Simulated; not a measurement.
# Tetramethylammonium tetracyanoborate (C₈H₁₂BN₅): trial inputs and their diagnosis

Aim: try 2 inputs for tetramethylammonium tetracyanoborate (C₈H₁₂BN₅) as typed, read how each ends, and find what has to change.

The runs use an electronic-structure code, Gaussian basis; the settings change from run to run.

4 further runs of the same task are left out: 4 that didn't finish. Runs told in other sessions of the task aren't counted.

## 1. The relaxed structure

An earlier PBE-D4/def2-SVP relaxation fixed the geometry.

SMILES `C[N+](C)(C)C.N#C[B-](C#N)(C#N)C#N`, 26 atoms, charge 0, spin multiplicity 1.

Atoms are counted from 1 here; the program's logs count them from 0.

Bond lengths: C1–N2 1.498 Å, C1–H6 1.105 Å, C1–H7 1.105 Å, C1–H8 1.105 Å, N2–C3 1.505 Å, N2–C4 1.509 Å, N2–C5 1.509 Å, C3–H9 1.105 Å, C3–H10 1.109 Å, C3–H11 1.105 Å, C4–H12 1.104 Å, C4–H13 1.105 Å, C4–H14 1.101 Å, C5–H15 1.105 Å, C5–H16 1.105 Å, C5–H17 1.104 Å, N18–C19 1.172 Å, C19–B20 1.583 Å and more. Angles: N2–C1–H6 109.2°, N2–C1–H7 108.7°, N2–C1–H8 109.2°, H6–C1–H7 109.9°, H6–C1–H8 110.0°, H7–C1–H8 109.9°, C1–N2–C3 110.4°, C1–N2–C4 109.1°, C1–N2–C5 109.3°, C3–N2–C4 108.9°, C3–N2–C5 108.8°, C4–N2–C5 110.3°, N2–C3–H9 108.8°, N2–C3–H10 107.9°, N2–C3–H11 108.9°, H9–C3–H10 110.3°, H9–C3–H11 110.1°, H10–C3–H11 110.8° and more.

Coordinates:

```
C    -0.9193   -0.1665   -2.7581
N    -0.0594    0.0120   -1.5440
C     1.3953   -0.1277   -1.9053
C    -0.4139   -1.0457   -0.5276
C    -0.2873    1.3887   -0.9692
H    -0.7459   -1.1728   -3.1806
H    -1.9783   -0.0608   -2.4612
H    -0.6594    0.6063   -3.5039
H     1.6436    0.6240   -2.6766
H     1.9931    0.0497   -0.9886
H     1.5701   -1.1463   -2.2968
H    -1.4394   -0.8670   -0.1608
H    -0.3301   -2.0376   -1.0063
H     0.2936   -0.9794    0.3136
H    -1.3155    1.4550   -0.5702
H    -0.1124    2.1296   -1.7703
H     0.4305    1.5390   -0.1435
N     0.4697    0.8028    5.6553
C     0.3175    0.4568    4.5461
B     0.1136   -0.0014    3.0441
C    -0.0536   -1.5825    2.8721
N    -0.1801   -2.7196    2.6115
C     1.3477    0.4118    2.0984
N     2.1370    0.6562    1.2634
C    -1.1680    0.6723    2.3517
N    -2.0490    1.1029    1.7065
```

## 2. Try 1

in.yaml reads:

```yaml
crystal:
  periodic: [false, false, false]
  atoms:
    - {symbol: C, position_ang: [-0.919296, -0.166520, -2.758079]}
    - {symbol: N, position_ang: [-0.059400, 0.012012, -1.543964]}
    - {symbol: C, position_ang: [1.395289, -0.127693, -1.905312]}
    - {symbol: C, position_ang: [-0.413879, -1.045669, -0.527583]}
    - {symbol: C, position_ang: [-0.287286, 1.388749, -0.969230]}
    - {symbol: H, position_ang: [-0.745902, -1.172794, -3.180553]}
    - {symbol: H, position_ang: [-1.978341, -0.060812, -2.461237]}
    - {symbol: H, position_ang: [-0.659377, 0.606340, -3.503919]}
    - {symbol: H, position_ang: [1.643561, 0.624035, -2.676564]}
    - {symbol: H, position_ang: [1.993053, 0.049689, -0.988600]}
    - {symbol: H, position_ang: [1.570051, -1.146251, -2.296836]}
    - {symbol: H, position_ang: [-1.439412, -0.866976, -0.160782]}
    - {symbol: H, position_ang: [-0.330063, -2.037588, -1.006250]}
    - {symbol: H, position_ang: [0.293614, -0.979390, 0.313608]}
    - {symbol: H, position_ang: [-1.315477, 1.455045, -0.570170]}
    - {symbol: H, position_ang: [-0.112442, 2.129587, -1.770288]}
    - {symbol: H, position_ang: [0.430512, 1.538977, -0.143466]}
    - {symbol: N, position_ang: [0.469660, 0.802830, 5.655332]}
    - {symbol: C, position_ang: [0.317504, 0.456773, 4.546078]}
    - {symbol: B, position_ang: [0.113618, -0.001398, 3.044088]}
    - {symbol: C, position_ang: [-0.053595, -1.582506, 2.872130]}
    - {symbol: N, position_ang: [-0.180147, -2.719638, 2.611460]}
    - {symbol: C, position_ang: [1.347725, 0.411811, 2.098438]}
    - {symbol: N, position_ang: [2.137050, 0.656219, 1.263435]}
    - {symbol: C, position_ang: [-1.168007, 0.672330, 2.351732]}
    - {symbol: N, position_ang: [-2.049044, 1.102870, 1.706509]}
basis:
  gaussian: {orbitals: cc-pVTZ-rifit}
hamiltonian: {xc: {name: LC-wPBE}, pseudopotentials: {relativity: scalar}}
accuracy: high
scf: {lower_state_search: off}
output: {forces: true}
```

The run is started by

```sh
$ dft run in.yaml --threads 4 --pin off --events-out ev --progress --plain --max-ram 6963MiB
```

Standard output:

```text
Functional definition: LC-wPBE
  name "LC-wPBE"
  cite "Vydrov & Scuseria, J. Chem. Phys. 125, 234109 (2006) doi:10.1063/1.2409292"
  cite "Heyd & Scuseria, J. Chem. Phys. 120, 7274 (2004) doi:10.1063/1.1668634"
  cite "Ernzerhof & Perdew, J. Chem. Phys. 109, 3313 (1998) doi:10.1063/1.476928"
  cite "Perdew, Burke & Ernzerhof, Phys. Rev. Lett. 77, 3865 (1996) doi:10.1103/PhysRevLett.77.3865"
  parent pbe
  parameter omega = 0.4/bohr
  exchange = pbe_x_sr(omega) + exact_x_lr(omega)
  correlation = pbe_c
these checks for a lower state are left out or cut short: stability, starts, cluster_reference, orbital_swaps, neighbouring_geometries, increment
Error: with its integrals the run needs 179.86 GiB of memory, and 6.79 GiB are given
refused for memory
```

Wall time 0.5 s (4 threads of AMD EPYC 7B13, shared host).

**Diagnosis.** The program refused the input. The set cc-pVTZ-rifit is made for fitting, not for orbitals. The message speaks of memory, but more memory would only let a meaningless calculation run. To mend it, name an orbital basis such as cc-pVTZ, and keep the fitting set for the fitting key.

## 3. Try 2

in.yaml reads:

```yaml
crystal:
  periodic: [false, false, false]
  atoms:
    - {symbol: C, position_ang: [-0.919296, -0.166520, -2.758079]}
    - {symbol: N, position_ang: [-0.059400, 0.012012, -1.543964]}
    - {symbol: C, position_ang: [1.395289, -0.127693, -1.905312]}
    - {symbol: C, position_ang: [-0.413879, -1.045669, -0.527583]}
    - {symbol: C, position_ang: [-0.287286, 1.388749, -0.969230]}
    - {symbol: H, position_ang: [-0.745902, -1.172794, -3.180553]}
    - {symbol: H, position_ang: [-1.978341, -0.060812, -2.461237]}
    - {symbol: H, position_ang: [-0.659377, 0.606340, -3.503919]}
    - {symbol: H, position_ang: [1.643561, 0.624035, -2.676564]}
    - {symbol: H, position_ang: [1.993053, 0.049689, -0.988600]}
    - {symbol: H, position_ang: [1.570051, -1.146251, -2.296836]}
    - {symbol: H, position_ang: [-1.439412, -0.866976, -0.160782]}
    - {symbol: H, position_ang: [-0.330063, -2.037588, -1.006250]}
    - {symbol: H, position_ang: [0.293614, -0.979390, 0.313608]}
    - {symbol: H, position_ang: [-1.315477, 1.455045, -0.570170]}
    - {symbol: H, position_ang: [-0.112442, 2.129587, -1.770288]}
    - {symbol: H, position_ang: [0.430512, 1.538977, -0.143466]}
    - {symbol: N, position_ang: [0.469660, 0.802830, 5.655332]}
    - {symbol: C, position_ang: [0.317504, 0.456773, 4.546078]}
    - {symbol: B, position_ang: [0.113618, -0.001398, 3.044088]}
    - {symbol: C, position_ang: [-0.053595, -1.582506, 2.872130]}
    - {symbol: N, position_ang: [-0.180147, -2.719638, 2.611460]}
    - {symbol: C, position_ang: [1.347725, 0.411811, 2.098438]}
    - {symbol: N, position_ang: [2.137050, 0.656219, 1.263435]}
    - {symbol: C, position_ang: [-1.168007, 0.672330, 2.351732]}
    - {symbol: N, position_ang: [-2.049044, 1.102870, 1.706509]}
basis:
  gaussian: {orbitals: LANL2DZ}
magnetization: {spin_polarized: true, initial_magnetization: 0}
hamiltonian: {xc: {name: r2SCANh}, dispersion: d3bj}
output: {forces: true}
```

Same command.

Standard output:

```text
Error: <dir> can't be read: No such file or directory (os error 2)
```

Run time: 0.05 s. Hardware: 4 threads of AMD EPYC 7B13, shared host.

Diagnosis: The run ended at the input check. It says: «<dir> can't be read: No such file or directory (os error 2)» The program finds no basis under the name given. Fix: name a listed orbital basis.

## 4. Summary

| try | level | ended | cause | time |
| --- | --- | --- | --- | --- |
| 1 | LC-wPBE/cc-pVTZ-rifit | refused | the set cc-pVTZ-rifit is made for fitting, not for orbitals | 0.5 s |
| 2 | r2SCANh/LANL2DZ | refused | the program finds no basis under the name given | 0.05 s |

2 refused. A refusal costs next to no computing time.
